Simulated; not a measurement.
# C₈H₁₄ClNOTi: a spread of methods and bases, part 2 of 2

Gaussian basis; the settings change from run to run.

## Step 7: B2GP-PLYP/def2-TZVPP

Set apart from the defaults: coordinates scaled by 0.92.

The input, in.yaml:

```yaml
crystal:
  periodic: [false, false, false]
  atoms:
    - {symbol: C, position_ang: [2.395680, 1.154663, 1.050495]}
    - {symbol: O, position_ang: [1.149928, 0.930258, 0.897177]}
    - {symbol: Ti, position_ang: [-0.124095, -0.047684, 0.609925]}
    - {symbol: Cl, position_ang: [-1.255034, -0.070049, 2.378122]}
    - {symbol: N, position_ang: [-1.101141, 0.938060, -0.426785]}
    - {symbol: C, position_ang: [-0.722791, 2.074599, -0.992022]}
    - {symbol: C, position_ang: [-2.304813, 0.553615, -0.821005]}
    - {symbol: C, position_ang: [0.161218, -2.210929, 1.015896]}
    - {symbol: C, position_ang: [-0.703427, -2.077465, 0.052031]}
    - {symbol: C, position_ang: [-0.096561, -1.547365, -0.961678]}
    - {symbol: C, position_ang: [1.135837, -1.330660, -0.616583]}
    - {symbol: C, position_ang: [1.295698, -1.761410, 0.600322]}
    - {symbol: H, position_ang: [2.639961, 2.038132, 0.631874]}
    - {symbol: H, position_ang: [2.625025, 1.193843, 2.030504]}
    - {symbol: H, position_ang: [2.953214, 0.433260, 0.617811]}
    - {symbol: H, position_ang: [-1.387781, 2.809437, -0.792614]}
    - {symbol: H, position_ang: [0.172955, 2.360628, -0.646136]}
    - {symbol: H, position_ang: [-0.665570, 1.986908, -1.999317]}
    - {symbol: H, position_ang: [-2.989531, 1.265697, -0.608170]}
    - {symbol: H, position_ang: [-2.339656, 0.384002, -1.819093]}
    - {symbol: H, position_ang: [-2.593339, -0.282524, -0.346302]}
    - {symbol: H, position_ang: [-0.036347, -2.553012, 1.926019]}
    - {symbol: H, position_ang: [-1.664248, -2.324979, 0.100856]}
    - {symbol: H, position_ang: [-0.506612, -1.314748, -1.835507]}
    - {symbol: H, position_ang: [1.830755, -0.899644, -1.181565]}
    - {symbol: H, position_ang: [2.130667, -1.702615, 1.135733]}
basis:
  gaussian: {orbitals: def2-TZVPP}
hamiltonian: {xc: {name: B2GP-PLYP}}
output: {forces: true}
```

The run is started by

```
> dft run in.yaml --threads 11 --pin off --events-out ev --progress --plain --max-ram 110592MiB --backend cuda --devices 0, --max-vram 75GiB
```

Standard output (excerpt; [...] marks lines left out):

```text
Functional definition: B2GP-PLYP
  name "B2GP-PLYP"
  cite "Karton, Tarnopolsky, Lamère, Schatz & Martin, J. Phys. Chem. A 112, 12868 (2008) doi:10.1021/jp801805p"
  cite "Becke, Phys. Rev. A 38, 3098 (1988) doi:10.1103/PhysRevA.38.3098"
  cite "Lee, Yang & Parr, Phys. Rev. B 37, 785 (1988) doi:10.1103/PhysRevB.37.785"
[...]
3654 factors; integrals over basis functions are off by at most 9.4e-4 eV
[...]
mean field -47650.93343183 eV, -1751.1395046568 hartree, gradient 7.8e-6 eV, S^2 0.000000; 0 other end points of the search recorded, 0 dependent functions left out
20 core orbitals not correlated: weight in the atoms' cores, before any rotation towards them, 1.000 or more for the frozen orbitals, at most 0.000 for the correlated occupied ones
reference -47650.93360984 eV, -1751.1395111986 hartree; 38, 38 occupied and 554, 554 virtual orbitals, 3654 factors
[...]
Atom 16 at     0.172955     2.360628    -0.646136 Å, force     3.273264     1.341793     1.059880 eV/Å
Atom 17 at    -0.665570     1.986908    -1.999317 Å, force     0.240096    -0.140292    -3.630120 eV/Å
Atom 18 at    -2.989531     1.265697    -0.608170 Å, force    -2.592763     2.473571     0.707529 eV/Å
Atom 19 at    -2.339656     0.384002    -1.819093 Å, force    -0.282768    -0.630292    -3.555477 eV/Å
Atom 20 at    -2.593339    -0.282524    -0.346302 Å, force    -1.337832    -3.037128     1.575325 eV/Å
Atom 21 at    -0.036347    -2.553012     1.926019 Å, force    -0.743515    -1.387065     3.521655 eV/Å
Atom 22 at    -1.664248    -2.324979     0.100856 Å, force    -3.737832    -0.969390     0.192727 eV/Å
Atom 23 at    -0.506612    -1.314748    -1.835507 Å, force    -1.582144     0.845660    -3.443698 eV/Å
Atom 24 at     1.830755    -0.899644    -1.181565 Å, force     2.725830     1.666154    -2.215757 eV/Å
Atom 25 at     2.130667    -1.702615     1.135733 Å, force     3.264194     0.195466     2.082621 eV/Å
Dipole moment:     0.405330     0.111683    -0.588192 e Å
```

Run time: 8.5 s. Hardware: 1 × H100 with 11 threads of AMD EPYC 7R13, shared host; peak host memory 6.3 GiB.

Largest force 5.128 eV/Å, dipole 3.47 D.

## Step 8: rPW86-PBE/def2-TZVPP

This run has density fitting with def2-universal-jkfit.

The input, in.yaml:

```yaml
crystal:
  periodic: [false, false, false]
  atoms:
    - {symbol: C, position_ang: [2.604000, 1.255068, 1.141843]}
    - {symbol: O, position_ang: [1.249921, 1.011150, 0.975193]}
    - {symbol: Ti, position_ang: [-0.134885, -0.051830, 0.662962]}
    - {symbol: Cl, position_ang: [-1.364167, -0.076140, 2.584916]}
    - {symbol: N, position_ang: [-1.196893, 1.019630, -0.463897]}
    - {symbol: C, position_ang: [-0.785642, 2.254999, -1.078284]}
    - {symbol: C, position_ang: [-2.505232, 0.601756, -0.892397]}
    - {symbol: C, position_ang: [0.175237, -2.403184, 1.104235]}
    - {symbol: C, position_ang: [-0.764594, -2.258114, 0.056556]}
    - {symbol: C, position_ang: [-0.104958, -1.681918, -1.045302]}
    - {symbol: C, position_ang: [1.234605, -1.446370, -0.670199]}
    - {symbol: C, position_ang: [1.408367, -1.914576, 0.652524]}
    - {symbol: H, position_ang: [2.869522, 2.215360, 0.686820]}
    - {symbol: H, position_ang: [2.853288, 1.297655, 2.207069]}
    - {symbol: H, position_ang: [3.210015, 0.470935, 0.671533]}
    - {symbol: H, position_ang: [-1.508457, 3.053735, -0.861537]}
    - {symbol: H, position_ang: [0.187994, 2.565900, -0.702322]}
    - {symbol: H, position_ang: [-0.723445, 2.159683, -2.173170]}
    - {symbol: H, position_ang: [-3.249490, 1.375758, -0.661054]}
    - {symbol: H, position_ang: [-2.543104, 0.417393, -1.977275]}
    - {symbol: H, position_ang: [-2.818847, -0.307091, -0.376415]}
    - {symbol: H, position_ang: [-0.039507, -2.775013, 2.093499]}
    - {symbol: H, position_ang: [-1.808965, -2.527151, 0.109626]}
    - {symbol: H, position_ang: [-0.550666, -1.429074, -1.995116]}
    - {symbol: H, position_ang: [1.989951, -0.977874, -1.284310]}
    - {symbol: H, position_ang: [2.315942, -1.850669, 1.234492]}
basis:
  gaussian: {orbitals: def2-TZVPP, fitting: {mean_field: def2-universal-jkfit}}
hamiltonian: {xc: {name: rPW86-PBE}}
```

Same command.

Standard output:

```text
Functional definition: rPW86-PBE
  name "rPW86-PBE"
  cite "Murray, Lee & Langreth, J. Chem. Theory Comput. 5, 2754 (2009) doi:10.1021/ct900365q"
  cite "Perdew, Burke & Ernzerhof, Phys. Rev. Lett. 77, 3865 (1996) doi:10.1103/PhysRevLett.77.3865"
  parent pbe
  exchange = rpw86_x
  correlation = pbe_c
1398 factors; integrals over basis functions are off by at most 1.4e0 eV
mean field evaluation 1: about -47719.1953 eV, gradient 1.3e2 eV
mean field evaluation 2: about -47355.8645 eV, gradient 4.6e2 eV
mean field evaluation 4: about -47673.3860 eV, gradient 2.6e2 eV
mean field evaluation 8: about -47743.2780 eV, gradient 1.1e2 eV
mean field evaluation 16: about -47760.9794 eV, gradient 9.8e-6 eV
mean field -47760.97944494 eV, -1755.1836210469 hartree, gradient 9.8e-6 eV, S^2 0.000000; 0 other end points of the search recorded, 0 dependent functions left out
reference -47760.97961072 eV, -1755.1836271393 hartree; 58, 58 occupied and 554, 554 virtual orbitals, 1398 factors
Total energy: -47760.97961072 eV, -1755.1836271393 hartree
```

Run time: 2.7 s. Hardware: 1 × H100 with 11 threads of AMD EPYC 7R13, shared host; peak host memory 1.1 GiB.

## Step 9: B97/pcseg-2

Options: high accuracy.

Changes to in.yaml since step 8:

```diff
@@ -30,3 +30,5 @@
 basis:
-  gaussian: {orbitals: def2-TZVPP, fitting: {mean_field: def2-universal-jkfit}}
-hamiltonian: {xc: {name: rPW86-PBE}}
+  gaussian: {orbitals: pcseg-2}
+hamiltonian: {xc: {name: B97}}
+accuracy: high
+output: {forces: true}
```

Launched as before.

Standard output (excerpt; [...] marks lines left out):

```text
Functional definition: B97
  name "B97"
  cite "Becke, J. Chem. Phys. 107, 8554 (1997) doi:10.1063/1.475007"
[...]
      + integral(e_c_pw_opposite_spin*poly(b97_u_opposite, cos0, cos1, cos2))
11070 factors; integrals over basis functions are off by at most 1.1e-7 eV
[...]
mean field -47700.79524830 eV, -1752.9718926146 hartree, gradient 3.1e-8 eV, S^2 0.000000; 0 other end points of the search recorded, 0 dependent functions left out
[...]
reference -47700.79525243 eV, -1752.9718927666 hartree; 58, 58 occupied and 528, 528 virtual orbitals, 11070 factors
Total energy: -47700.79525243 eV, -1752.9718927666 hartree
Atom 0 at     2.604000     1.255068     1.141843 Å, force     0.279412     0.074677     0.044962 eV/Å
Atom 1 at     1.249921     1.011150     0.975193 Å, force     0.044675     0.194811     0.061923 eV/Å
[...]
Atom 16 at     0.187994     2.565900    -0.702322 Å, force    -0.005509     0.025221    -0.018769 eV/Å
Atom 17 at    -0.723445     2.159683    -2.173170 Å, force     0.005862     0.017534    -0.030054 eV/Å
Atom 18 at    -3.249490     1.375758    -0.661054 Å, force    -0.028546     0.009822    -0.004377 eV/Å
Atom 19 at    -2.543104     0.417393    -1.977275 Å, force    -0.020552    -0.005083    -0.024411 eV/Å
Atom 20 at    -2.818847    -0.307091    -0.376415 Å, force    -0.026307     0.013801    -0.020060 eV/Å
Atom 21 at    -0.039507    -2.775013     2.093499 Å, force     0.005499    -0.015845    -0.005558 eV/Å
Atom 22 at    -1.808965    -2.527151     0.109626 Å, force     0.002236    -0.017159    -0.003900 eV/Å
Atom 23 at    -0.550666    -1.429074    -1.995116 Å, force     0.009742    -0.020067    -0.006651 eV/Å
Atom 24 at     1.989951    -0.977874    -1.284310 Å, force     0.007103    -0.012992    -0.008496 eV/Å
Atom 25 at     2.315942    -1.850669     1.234492 Å, force     0.002420    -0.015540    -0.002841 eV/Å
Dipole moment:     0.453556     0.017830    -0.676672 e Å
```

Wall time 17 s (1 × H100 with 11 threads of AMD EPYC 7R13, shared host); peak host memory 3.4 GiB.

Largest force 0.405 eV/Å, dipole 3.91 D.

## Step 10: The runs in one table

```
               level  charge  multiplicity              geometry  functions  energy (eV)   time
  revPBE0/cc-pVTZ-DK       1             2                scaled        598   -47848.907  6.5 s
 r2SCAN50/cc-pVTZ-DK       0             1               relaxed        598   -47858.681   20 s
       wB97X/cc-pVDZ       0             3                shaken        271   -47698.065  5.5 s
      revPBE/cc-pVTZ       0             3                scaled        598   -47697.025   14 s
    wPBEh/def2-mTZVP       0             1  scaled, point charge        292   -47679.129  1.9 s
B2GP-PLYP/def2-TZVPP       0             1                scaled        612   -47678.717  8.5 s
rPW86-PBE/def2-TZVPP       0             1               relaxed        612   -47760.980  2.7 s
         B97/pcseg-2       0             1               relaxed        586   -47700.795   17 s
```

## Step 11: Summary of results

The summary covers parts 1 to 2.

| quantity | value |
| --- | --- |
| runs | 8 |
| quickest | wPBEh/def2-mTZVP, 1.9 s |
| slowest | r2SCAN50/cc-pVTZ-DK, 20 s |
| spread of total energies, same state and geometry | 157.9 eV |
| dipole, same state and geometry | 3.91 to 3.99 D |

Run time spans a factor of 10, from wPBEh/def2-mTZVP to r2SCAN50/cc-pVTZ-DK. The jobs differ in tasks and options as well as level. The totals spread over 158 eV; they can't be compared across methods or bases. Some of these runs are scalar-relativistic and others not, which shifts the totals of all-electron atoms past neon by eV; core potentials, where a basis has them, take the core out of the total altogether. At the PBE0-D4/def2-TZVP geometry and in the same state, runs without warnings or point charges leave forces up to 0.40 eV/Å (B97/pcseg-2), against 5.1 eV/Å where the atoms were moved.
